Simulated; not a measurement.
# La3HfO: what a guessed cell relaxes into, part 3 of 4

Aim: relax a trial structure of La3HfO and see where it ends.

DFT PBE, scalar-relativistic, plane waves, PAW. Earlier steps stand in the parts before.

### Step 4. Coarse relaxation, continued

The end of the coarse run is made exact in the group found at a tolerance of 0.06 Å and reduced to its primitive cell.

File input.yaml:

```yaml
crystal:
  lattice:
    - [3.400498164, 0.0, 0.0]
    - [0.0, 4.6857495387, 4.5651972087]
    - [0.0, -4.6857495387, 4.5651972087]
  atoms:
    - { symbol: La, position: [0.5, 0.1167512478, 0.765216106] }
    - { symbol: La, position: [0.5, 0.765216106, 0.1167512478] }
    - { symbol: La, position: [0.0, 0.5955318116, 0.5955318116] }
    - { symbol: Hf, position: [0.5, 0.2748884218, 0.2748884218] }
    - { symbol: O, position: [0.0, 0.8546114227, 0.8546114227] }
basis:
  ecutwfc: 420
kpoints:
  mp_grid: { grid: [6, 4, 4] }
hamiltonian:
  xc: pbe
scf:
  occupations: { method: gaussian, width: 0.1 }
  lower_state_search: "off"
output:
  forces: true
  stress: true
  eigenvalues: true
relax:
  adjacent_minimum: "off"
  f_tol: 0.04
  max_steps: 70
  cell: { stress_tol: 0.4 }
```

Run with:

```bash
$ dft run input.yaml --threads 1 --pin off --max-ram 2560MiB --backend cpu --events-out ev --progress --plain --runs-dir out
```

The log of the run:

```text
Warning: RAYON_NUM_THREADS=1 ignored (pool sized by the plan → 1); use --threads N
Engine: dft, x86_64-unknown-linux-gnu
Pseudopotentials: kind: paw
Pseudopotential: La, paw, valence charge 11, recommended cutoff 420 eV (normal), La.paw
Pseudopotential: Hf, paw, valence charge 26, recommended cutoff 420 eV (normal), Hf.paw
Pseudopotential: O, paw, valence charge 6, recommended cutoff 420 eV (normal), O.paw
Functional definition: PBE
  parameter kappa = 0.804
  parameter beta = 0.06672455060314922
  exchange = pbe_x(kappa = kappa, mu = beta*pi^2/3)
  correlation = pbe_c(beta = beta)
Crystal: 5 atoms, lattice volume = 145.483 Å³
Basis set: ecut = 420 eV, 2859 PW (Γ), exchange–correlation on 48×90×90 points (8 copies of the dense FFT grid, shifted against one another)
Bands: 39, of which v1, the nominal top of the filled ones, is band 33 counted from 1 (32 counted from 0)
Symmetry: 4 space group operations
Space group: Amm2 (ITA 38), of the structure as read, at distance tolerance 5.3e-5 Å
k-points: 28 of 96 (time reversal used)
Non-local potential: La, projectors of the file, l = 0: 3, l = 1: 2, l = 2: 2, l = 3: 3
Non-local potential: Hf, projectors of the file, l = 0: 3, l = 1: 2, l = 2: 2, l = 3: 3
Non-local potential: O, projectors of the file, l = 0: 2, l = 1: 2, l = 2: 1
PAW form: soft (Blöchl's): semilocal exchange-correlation on the pseudo side does not see the compensation charge
PAW one-centre angular grid: La, 590 points (default); XC on 64 Gauss nodes
PAW one-centre angular grid: Hf, 590 points (default); XC on 64 Gauss nodes
PAW one-centre angular grid: O, 110 points (default); XC on 64 Gauss nodes
Initial density: superposition of atomic densities (neutral atoms: chi_scale 0, normalization atom), corrected by the library's trained network
Initial wavefunctions: pseudopotential atomic-orbital guess
Functional: x = pbe(κ = 0.804, μ = 0.2195149727645171), c = pbe(β = 0.06672455060314922)
SCF iter   1: F=—  HF=-35039.992487 eV  |F-HF|=—  |Δ(HF+E_count)|=         —  Δρ=6.61e-3  dr2=1.57e-1  ethr=1.77e-3  ⟨swp⟩=7.2  Hψ=4558  notcnv=0
preconditioner: auto → Kerker (q_TF=auto, 2.385 Å⁻¹)  [metal: Δε(μ)=0.021 eV  Ē_g=11.683 eV  σ=0.100 eV  W_gap=0.12  n_scr=38 (ndim 8)  ℏωp=22.0 eV  f_vac=0.000  D(μ)=5.53/eV (n_scr^D=38)]
SCF iter   2: F=—  HF=-35039.982633 eV  |F-HF|=—  |Δ(HF+E_count)|=   9.85e-3  Δρ=3.74e-3  dr2=3.86e-2  ethr=2.42e-4  ⟨swp⟩=2.7  Hψ=1810  notcnv=0  defer=30
SCF iter   3: F=—  HF=-35039.980595 eV  |F-HF|=—  |Δ(HF+E_count)|=   2.04e-3  Δρ=2.13e-3  dr2=9.21e-3  ethr=5.94e-5  ⟨swp⟩=2.0  Hψ=1669  notcnv=0  defer=30
SCF iter   4: F=—  HF=-35039.979376 eV  |F-HF|=—  |Δ(HF+E_count)|=   1.22e-3  Δρ=6.85e-4  dr2=1.11e-3  ethr=1.42e-5  ⟨swp⟩=2.0  Hψ=1848  notcnv=0  defer=30
SCF iter   5: F=—  HF=-35039.979336 eV  |F-HF|=—  |Δ(HF+E_count)|=   4.01e-5  Δρ=3.15e-4  dr2=2.40e-4  ethr=1.71e-6  ⟨swp⟩=2.0  Hψ=1586  notcnv=0  defer=30
SCF iter   6: F=—  HF=-35039.979312 eV  |F-HF|=—  |Δ(HF+E_count)|=   2.33e-5  Δρ=1.94e-4  dr2=8.24e-5  ethr=3.69e-7  ⟨swp⟩=2.0  Hψ=1866  notcnv=0  defer=30
SCF iter   7: F=—  HF=-35039.979331 eV  |F-HF|=—  |Δ(HF+E_count)|=   1.81e-5  Δρ=5.65e-5  dr2=5.04e-6  ethr=1.27e-7  ⟨swp⟩=2.0  Hψ=1743  notcnv=0  defer=29
SCF iter   8: F=—  HF=-35039.979332 eV  |F-HF|=—  |Δ(HF+E_count)|=   1.35e-6  Δρ=1.61e-5  dr2=5.10e-7  ethr=7.75e-9  ⟨swp⟩=2.2  Hψ=1985  notcnv=0  defer=29
SCF iter   9: F=-35039.979332 eV  HF=-35039.979332 eV  |F-HF|=1.16e-9  |Δ(HF+E_count)|=  7.86e-10  Δρ=4.90e-6  dr2=4.81e-8  ethr=1.54e-10  ⟨swp⟩=13.1  Hψ=5843  notcnv=0
SCF 1 converged in 9 iterations: F = -35039.979332 eV  dr2 = 4.81e-8
relax step   1: F+E_penalty+E_count = -35039.97933189 eV  Δ(F+E_penalty+E_count) = +0.000e0 eV  max|allowed force component| = 8.136e-2 eV/Å  Δτ_max = 0.0000 Å  P = -0.056 GPa  Ω = 145.483 Å³  (9 SCF iters, dr2 threshold 1.00e-7 eV, accepted)
Crystal: 5 atoms, lattice volume = 145.762 Å³
Basis set: ecut = 420 eV, 2839 PW (Γ), exchange–correlation on 48×90×90 points (8 copies of the dense FFT grid, shifted against one another)
Initial density: handed on by an earlier stage of this run
Initial wavefunctions: those handed on with the density
iter 1 solved again at ethr=6.92e-5 eV; its pass at ethr=3.10e-3 eV (dr2=4.50e-2 eV) is discarded
SCF iter   1: F=—  HF=-35039.991859 eV  |F-HF|=—  |Δ(HF+E_count)|=         —  Δρ=3.20e-3  dr2=4.59e-2  ethr=6.92e-5  ⟨swp⟩=2.5  Hψ=7066  notcnv=0
preconditioner: auto → Kerker (q_TF=auto, 2.385 Å⁻¹)  [metal: Δε(μ)=0.015 eV  Ē_g=11.660 eV  σ=0.100 eV  W_gap=0.08  n_scr=38 (ndim 8)  ℏωp=22.0 eV  f_vac=0.000  D(μ)=5.43/eV (n_scr^D=38)]
SCF iter   2: F=—  HF=-35039.986066 eV  |F-HF|=—  |Δ(HF+E_count)|=   5.79e-3  Δρ=1.65e-3  dr2=7.72e-3  ethr=6.92e-5  ⟨swp⟩=2.0  Hψ=1179  notcnv=0
SCF iter   3: F=—  HF=-35039.984573 eV  |F-HF|=—  |Δ(HF+E_count)|=   1.49e-3  Δρ=7.08e-4  dr2=1.98e-3  ethr=1.19e-5  ⟨swp⟩=2.0  Hψ=1623  notcnv=0
SCF iter   4: F=—  HF=-35039.984131 eV  |F-HF|=—  |Δ(HF+E_count)|=   4.42e-4  Δρ=3.21e-4  dr2=2.75e-4  ethr=3.04e-6  ⟨swp⟩=2.2  Hψ=1826  notcnv=0
SCF iter   5: F=—  HF=-35039.984054 eV  |F-HF|=—  |Δ(HF+E_count)|=   7.77e-5  Δρ=1.30e-4  dr2=3.03e-5  ethr=4.23e-7  ⟨swp⟩=2.0  Hψ=1817  notcnv=0
SCF iter   6: F=—  HF=-35039.984056 eV  |F-HF|=—  |Δ(HF+E_count)|=   2.51e-6  Δρ=3.32e-5  dr2=2.94e-6  ethr=4.66e-8  ⟨swp⟩=2.5  Hψ=1990  notcnv=0
SCF iter   7: F=-35039.984056 eV  HF=-35039.984056 eV  |F-HF|=4.20e-8  |Δ(HF+E_count)|=   2.30e-7  Δρ=1.00e-5  dr2=2.44e-7  ethr=7.69e-10  ⟨swp⟩=11.4  Hψ=6730  notcnv=0
SCF 2 converged in 7 iterations: F = -35039.984056 eV  dr2 = 2.44e-7
relax step   2: F+E_penalty+E_count = -35039.98405630 eV  Δ(F+E_penalty+E_count) = -4.724e-3 eV  max|allowed force component| = 1.255e-1 eV/Å  Δτ_max = 0.0255 Å  P = -0.079 GPa  Ω = 145.762 Å³  energy of the carried Pulay correction = -1.517e-4 eV  (7 SCF iters, dr2 threshold 5.00e-7 eV, accepted)
Crystal: 5 atoms, lattice volume = 145.315 Å³
Basis set: ecut = 420 eV, 2855 PW (Γ), exchange–correlation on 48×90×90 points (8 copies of the dense FFT grid, shifted against one another)
iter 1 solved again at ethr=3.89e-5 eV; its pass at ethr=3.10e-3 eV (dr2=2.53e-2 eV) is discarded
SCF iter   1: F=—  HF=-35039.993446 eV  |F-HF|=—  |Δ(HF+E_count)|=         —  Δρ=2.14e-3  dr2=2.63e-2  ethr=3.89e-5  ⟨swp⟩=2.6  Hψ=5935  notcnv=0
preconditioner: auto → Kerker (q_TF=auto, 2.386 Å⁻¹)  [metal: Δε(μ)=0.026 eV  Ē_g=11.643 eV  σ=0.100 eV  W_gap=0.14  n_scr=38 (ndim 8)  ℏωp=22.0 eV  f_vac=0.000  D(μ)=5.10/eV (n_scr^D=38)]
SCF iter   2: F=—  HF=-35039.990361 eV  |F-HF|=—  |Δ(HF+E_count)|=   3.08e-3  Δρ=1.11e-3  dr2=6.06e-3  ethr=3.89e-5  ⟨swp⟩=2.0  Hψ=1161  notcnv=0
SCF iter   3: F=—  HF=-35039.989317 eV  |F-HF|=—  |Δ(HF+E_count)|=   1.04e-3  Δρ=5.91e-4  dr2=9.31e-4  ethr=9.33e-6  ⟨swp⟩=2.0  Hψ=1331  notcnv=0
SCF iter   4: F=—  HF=-35039.989149 eV  |F-HF|=—  |Δ(HF+E_count)|=   1.67e-4  Δρ=2.33e-4  dr2=1.29e-4  ethr=1.43e-6  ⟨swp⟩=2.0  Hψ=1865  notcnv=0
SCF iter   5: F=—  HF=-35039.989128 eV  |F-HF|=—  |Δ(HF+E_count)|=   2.12e-5  Δρ=1.08e-4  dr2=2.30e-5  ethr=1.99e-7  ⟨swp⟩=2.0  Hψ=1802  notcnv=0
SCF iter   6: F=—  HF=-35039.989126 eV  |F-HF|=—  |Δ(HF+E_count)|=   2.54e-6  Δρ=5.33e-5  dr2=6.52e-6  ethr=3.53e-8  ⟨swp⟩=2.0  Hψ=1854  notcnv=0
SCF iter   7: F=-35039.989125 eV  HF=-35039.989125 eV  |F-HF|=4.15e-10  |Δ(HF+E_count)|=   7.24e-7  Δρ=1.67e-5  dr2=4.80e-7  ethr=7.69e-10  ⟨swp⟩=9.5  Hψ=6943  notcnv=0
SCF 3 converged in 7 iterations: F = -35039.989125 eV  dr2 = 4.80e-7
relax step   3: F+E_penalty+E_count = -35039.98912482 eV  Δ(F+E_penalty+E_count) = -5.069e-3 eV  max|allowed force component| = 5.370e-2 eV/Å  Δτ_max = 0.0195 Å  P = -0.090 GPa  Ω = 145.315 Å³  energy of the carried Pulay correction = +9.093e-5 eV  (7 SCF iters, dr2 threshold 5.00e-7 eV, accepted)
Crystal: 5 atoms, lattice volume = 145.267 Å³
iter 1 solved again at ethr=4.07e-6 eV; its pass at ethr=3.10e-3 eV (dr2=2.65e-3 eV) is discarded
SCF iter   1: F=—  HF=-35039.989796 eV  |F-HF|=—  |Δ(HF+E_count)|=         —  Δρ=6.21e-4  dr2=2.71e-3  ethr=4.07e-6  ⟨swp⟩=1.8  Hψ=5132  notcnv=0
preconditioner: auto → Kerker (q_TF=auto, 2.386 Å⁻¹)  [metal: Δε(μ)=0.007 eV  Ē_g=11.652 eV  σ=0.100 eV  W_gap=0.04  n_scr=38 (ndim 8)  ℏωp=22.0 eV  f_vac=0.000  D(μ)=5.17/eV (n_scr^D=38)]
SCF iter   2: F=—  HF=-35039.989535 eV  |F-HF|=—  |Δ(HF+E_count)|=   2.61e-4  Δρ=2.61e-4  dr2=4.84e-4  ethr=4.07e-6  ⟨swp⟩=1.6  Hψ=1130  notcnv=0
SCF iter   3: F=—  HF=-35039.989475 eV  |F-HF|=—  |Δ(HF+E_count)|=   6.03e-5  Δρ=1.23e-4  dr2=7.92e-5  ethr=7.45e-7  ⟨swp⟩=2.9  Hψ=1623  notcnv=0
SCF iter   4: F=—  HF=-35039.989492 eV  |F-HF|=—  |Δ(HF+E_count)|=   1.80e-5  Δρ=5.46e-5  dr2=9.71e-6  ethr=1.22e-7  ⟨swp⟩=2.0  Hψ=1635  notcnv=0
SCF iter   5: F=—  HF=-35039.989490 eV  |F-HF|=—  |Δ(HF+E_count)|=   2.33e-6  Δρ=2.58e-5  dr2=2.58e-6  ethr=1.49e-8  ⟨swp⟩=2.0  Hψ=1705  notcnv=0
SCF iter   6: F=—  HF=-35039.989490 eV  |F-HF|=—  |Δ(HF+E_count)|=   3.44e-7  Δρ=1.70e-5  dr2=7.75e-7  ethr=3.96e-9  ⟨swp⟩=2.0  Hψ=1705  notcnv=0
SCF iter   7: F=-35039.989490 eV  HF=-35039.989490 eV  |F-HF|=7.34e-9  |Δ(HF+E_count)|=   1.44e-7  Δρ=5.09e-6  dr2=4.60e-8  ethr=2.77e-10  ⟨swp⟩=6.5  Hψ=5738  notcnv=0
SCF 4 converged in 7 iterations: F = -35039.989490 eV  dr2 = 4.60e-8
relax step   4: F+E_penalty+E_count = -35039.98948963 eV  Δ(F+E_penalty+E_count) = -3.648e-4 eV  max|allowed force component| = 9.450e-3 eV/Å  Δτ_max = 0.0052 Å  P = -0.013 GPa  Ω = 145.267 Å³  energy of the carried Pulay correction = +1.176e-4 eV  (7 SCF iters, dr2 threshold 1.80e-7 eV, accepted)
Initial wavefunctions: pseudopotential atomic-orbital guess (no wavefunctions were taken with the density)
iter 1 solved again at ethr=9.50e-7 eV; its pass at ethr=3.10e-3 eV (dr2=6.17e-4 eV) is discarded
SCF iter   1: F=—  HF=-35039.989502 eV  |F-HF|=—  |Δ(HF+E_count)|=         —  Δρ=5.15e-5  dr2=4.08e-7  ethr=9.50e-7  ⟨swp⟩=4.2  Hψ=8068  notcnv=0
eigensolver tolerance schedule: the retry pair's looser diagonalisation over-reported the residual by 1513.20 of it (diagonalisation noise at 0.86 of the residual, at the tolerance the schedule requests for it); recorded, not acted on — ethr = c·dr2/N_el stays at c = 1.0e-1
preconditioner: auto → Kerker (q_TF=auto, 2.386 Å⁻¹)  [metal: Δε(μ)=0.009 eV  Ē_g=11.652 eV  σ=0.100 eV  W_gap=0.05  n_scr=38 (ndim 8)  ℏωp=22.0 eV  f_vac=0.000  D(μ)=5.20/eV (n_scr^D=38)]
SCF iter   2: F=—  HF=-35039.989536 eV  |F-HF|=—  |Δ(HF+E_count)|=   3.38e-5  Δρ=2.72e-5  dr2=1.27e-7  ethr=6.27e-10  ⟨swp⟩=2.8  Hψ=2179  notcnv=0
SCF iter   3: F=—  HF=-35039.989538 eV  |F-HF|=—  |Δ(HF+E_count)|=   1.97e-6  Δρ=3.94e-6  dr2=2.28e-8  ethr=1.95e-10  ⟨swp⟩=2.0  Hψ=1810  notcnv=0
SCF iter   4: F=—  HF=-35039.989538 eV  |F-HF|=—  |Δ(HF+E_count)|=   3.28e-9  Δρ=1.18e-6  dr2=4.21e-9  ethr=3.50e-11  ⟨swp⟩=2.0  Hψ=1739  notcnv=0
SCF iter   5: F=-35039.989538 eV  HF=-35039.989538 eV  |F-HF|=3.06e-10  |Δ(HF+E_count)|=  7.06e-10  Δρ=7.14e-7  dr2=1.08e-9  ethr=4.92e-12  ⟨swp⟩=6.6  Hψ=4310  notcnv=0
SCF 5 converged in 5 iterations: F = -35039.989538 eV  dr2 = 1.08e-9
relax step   5: F+E_penalty+E_count = -35039.98953818 eV  Δ(F+E_penalty+E_count) = -4.854e-5 eV  max|allowed force component| = 9.583e-3 eV/Å  Δτ_max = 0.0000 Å  P = -0.012 GPa  Ω = 145.267 Å³  stress off target by 4.99e-2 GPa  SCF on the basis re-selected at this cell (its energy is not comparable with the rows above)  (5 SCF iters)
basis re-selected at this cell: Δ(F+E_penalty+E_count) = -4.854e-5 eV, ΔP = +0.000 GPa vs the last step (what re-selecting the basis moved, of the pressure what is left beyond the Pulay correction that the steps carried, after the strain that the cell walked since its last selection, with what the two solves' SCF thresholds leave and, on support functions, any second-order correction that the steps lacked; it is no measure of the basis error at this ecutwfc). This SCF's stress stands 4.99e-2 GPa from its target on what of the cell is left free (relax.cell.stress_tol is 4.00e-1 GPa) and its largest allowed force component is 9.58e-3 eV/Å (relax.f_tol is 4.00e-2 eV/Å): within both
SCF converged after 5 iterations
Free energy (F): -35039.989538 eV
Harris-Foulkes:  -35039.989538 eV  (|F-HF|=3.06e-10)
Internal energy: -35039.963549 eV  (E = F + TS)
E sigma→0 (E₀):  -35039.976543 eV
Entropy (-TS):   -0.025989 eV (-5.198 meV/atom)
Fermi energy:    11.752301 eV
--- Per-component energies (eV) ---
  E_band       = -287.483034
  E_kinetic    = 1176.993808
  E_local      = -8868.200231  (includes V_loc(G=0)·N_el)
  E_nonlocal   = -910.610742
  E_hartree    = 3958.963437
  E_xc         = -791.005234
  E_vxc        = -801.857831  (∫ρ·V_xc dr)
  E_paw        = -23333.825653  (= ΣΔE_a)
  E_vpaw       = 1198.264109  (= ΣTr[D̂ρ^β])
  E_aug_tail   = 0.002406  (compensation charges beyond the density's cutoff)
  E_ewald      = -6272.281341
  E_smearing   = -0.025989  (= −TS)
  E_closure    = 0.000000  (closes the sum)
  Σ components = -35039.989538   (vs F -35039.989538, Δ=0.00e0)
--- Forces (eV/Å), atoms counted from 1 ---
  atom   1  La     0.00000000    -0.00018210     0.00752743
  atom   2  La     0.00000000     0.00018210     0.00752743
  atom   3  La     0.00000000     0.00000000    -0.00529658
  atom   4  Hf     0.00000000     0.00000000    -0.00958475
  atom   5  O      0.00000000     0.00000000    -0.00018326
  max |Σ_I F_I| component: 9.73e-6 eV/Å
--- Stress (GPa, compression-positive) ---
        0.022091      -0.000000      -0.000000
       -0.000000      -0.009689      -0.000000
       -0.000000      -0.000000      -0.049857
  P = ⅓ Tr σ = -0.0125 GPa (-0.125 kbar)
--- Band table (eV; the first three rows and the last of 28) ---
  k-point 0: bands = ["-50.6243", "-21.1519", "-20.9743", "-20.6190", "-19.3123", "-19.1946", "-19.1224", "-8.3570", "-5.0542", "-5.0050", "-4.5134", "-4.4023", "-4.2726", "-4.0489", "-3.9864", "-3.7358", "-3.6236", "-0.6330", "-0.6213", "-0.6152", "-0.6011", "-0.5992", "-0.5878", "-0.5759", "6.7147", "6.9383", "7.0758", "7.8541", "10.2042", "10.8270", "11.2911", "11.4431", "12.0747", "12.0916", "12.3642", "12.4200", "13.0808", "13.3371", "13.4167"]
  k-point 1: bands = ["-50.6243", "-21.1478", "-20.9783", "-20.6211", "-19.3111", "-19.1935", "-19.1224", "-8.3438", "-5.0680", "-4.9572", "-4.5773", "-4.3936", "-4.2633", "-4.1230", "-4.0550", "-3.6282", "-3.6033", "-0.6329", "-0.6213", "-0.6148", "-0.6011", "-0.5992", "-0.5877", "-0.5759", "6.7151", "6.9440", "6.9767", "8.2168", "10.2215", "10.7743", "11.1041", "11.3905", "11.7977", "12.1465", "12.3048", "12.6173", "12.9854", "13.2557", "13.4335"]
  k-point 2: bands = ["-50.6243", "-21.1437", "-20.9825", "-20.6231", "-19.3098", "-19.1924", "-19.1223", "-8.3305", "-5.1030", "-4.8253", "-4.6913", "-4.4323", "-4.2533", "-4.1730", "-4.0618", "-3.6328", "-3.5229", "-0.6328", "-0.6213", "-0.6144", "-0.6012", "-0.5992", "-0.5876", "-0.5759", "6.7197", "6.9044", "6.9496", "8.6495", "10.2295", "10.5758", "10.9033", "11.3912", "11.5822", "12.1131", "12.2499", "12.8536", "12.9371", "13.3182", "13.4144"]
  k-point 27: bands = ["-50.6183", "-20.9495", "-20.8132", "-20.4648", "-19.2903", "-19.2899", "-19.1783", "-8.3923", "-5.6196", "-5.5314", "-4.9411", "-4.8247", "-4.6101", "-4.4835", "-4.1999", "-4.1440", "-3.6900", "-0.6314", "-0.6245", "-0.6128", "-0.6049", "-0.5944", "-0.5884", "-0.5762", "6.7391", "6.8025", "7.0363", "10.5428", "10.7830", "10.8392", "11.2286", "11.4145", "11.5125", "11.9652", "12.2543", "12.4933", "13.0685", "13.1504", "13.2471"]
--- Relaxed structure (4 steps of the walk, 4 accepted, 1 SCFs on fresh bases) ---
  F+E_penalty+E_count = -35039.98953818 eV   max|allowed force component| = 9.583e-3 eV/Å   (the final SCF, on the basis selected at the relaxed cell)
  cell:  # Å, volume = 145.2665 Å³
    - [3.446664810381441, 9.745585331160059e-19, -7.227276233600128e-19]
    - [3.72634539722972e-19, 4.6615579594350125, 4.520696892210694]
    - [-2.313170290480414e-18, -4.6615579594350125, 4.520696892210694]
  atoms:
    - { symbol: La, position: [0.5, 0.11695732113653007, 0.765115221337801] }
    - { symbol: La, position: [0.5, 0.765115221337801, 0.11695732113653007] }
    - { symbol: La, position: [1.5423055773211802e-19, 0.5944970430969024, 0.5944970430969024] }
    - { symbol: Hf, position: [0.5, 0.27494504751285653, 0.27494504751285653] }
    - { symbol: O, position: [-1.301123872328522e-19, 0.8554843768159105, 0.8554843768159105] }
```

Run time: 3.3 min. Hardware: 1 thread of AMD EPYC (Zen 3), shared host; peak memory 0.48 GiB.

Step by step:

```csv
step,E - E(step 1) (eV/cell),largest force component (eV/Å),pressure (GPa),volume (Å³)
1,0.0000,0.0814,-0.06,145.48
2,-0.0047,0.1255,-0.08,145.76
3,-0.0098,0.0537,-0.09,145.32
4,-0.0102,0.0095,-0.01,145.27
5,-0.0102,0.0096,-0.01,145.27
```

Step 1 is the start. Step 5 repeats the geometry before it on a plane-wave basis chosen anew for that cell, so its energy need not be comparable with the rows above.

Lengths and angles in the start's conventional setting:

|  | before | after | change |
| --- | --- | --- | --- |
| a (Å) | 3.400 | 3.447 | +1.4 % |
| b (Å) | 9.371 | 9.323 | -0.5 % |
| c (Å) | 9.130 | 9.041 | -1.0 % |
| volume (Å³/atom) | 29.10 | 29.05 | -0.1 % |
| shortest distance (Å) | 2.365 | 2.360 | -0.2 % |
| space group (0.01 Å) | Amm2 | Amm2 | same |

Forces and stress were held to the start's 4 operations: a distortion of lower symmetry was not tested.

(Continued in part 4 of 4.)
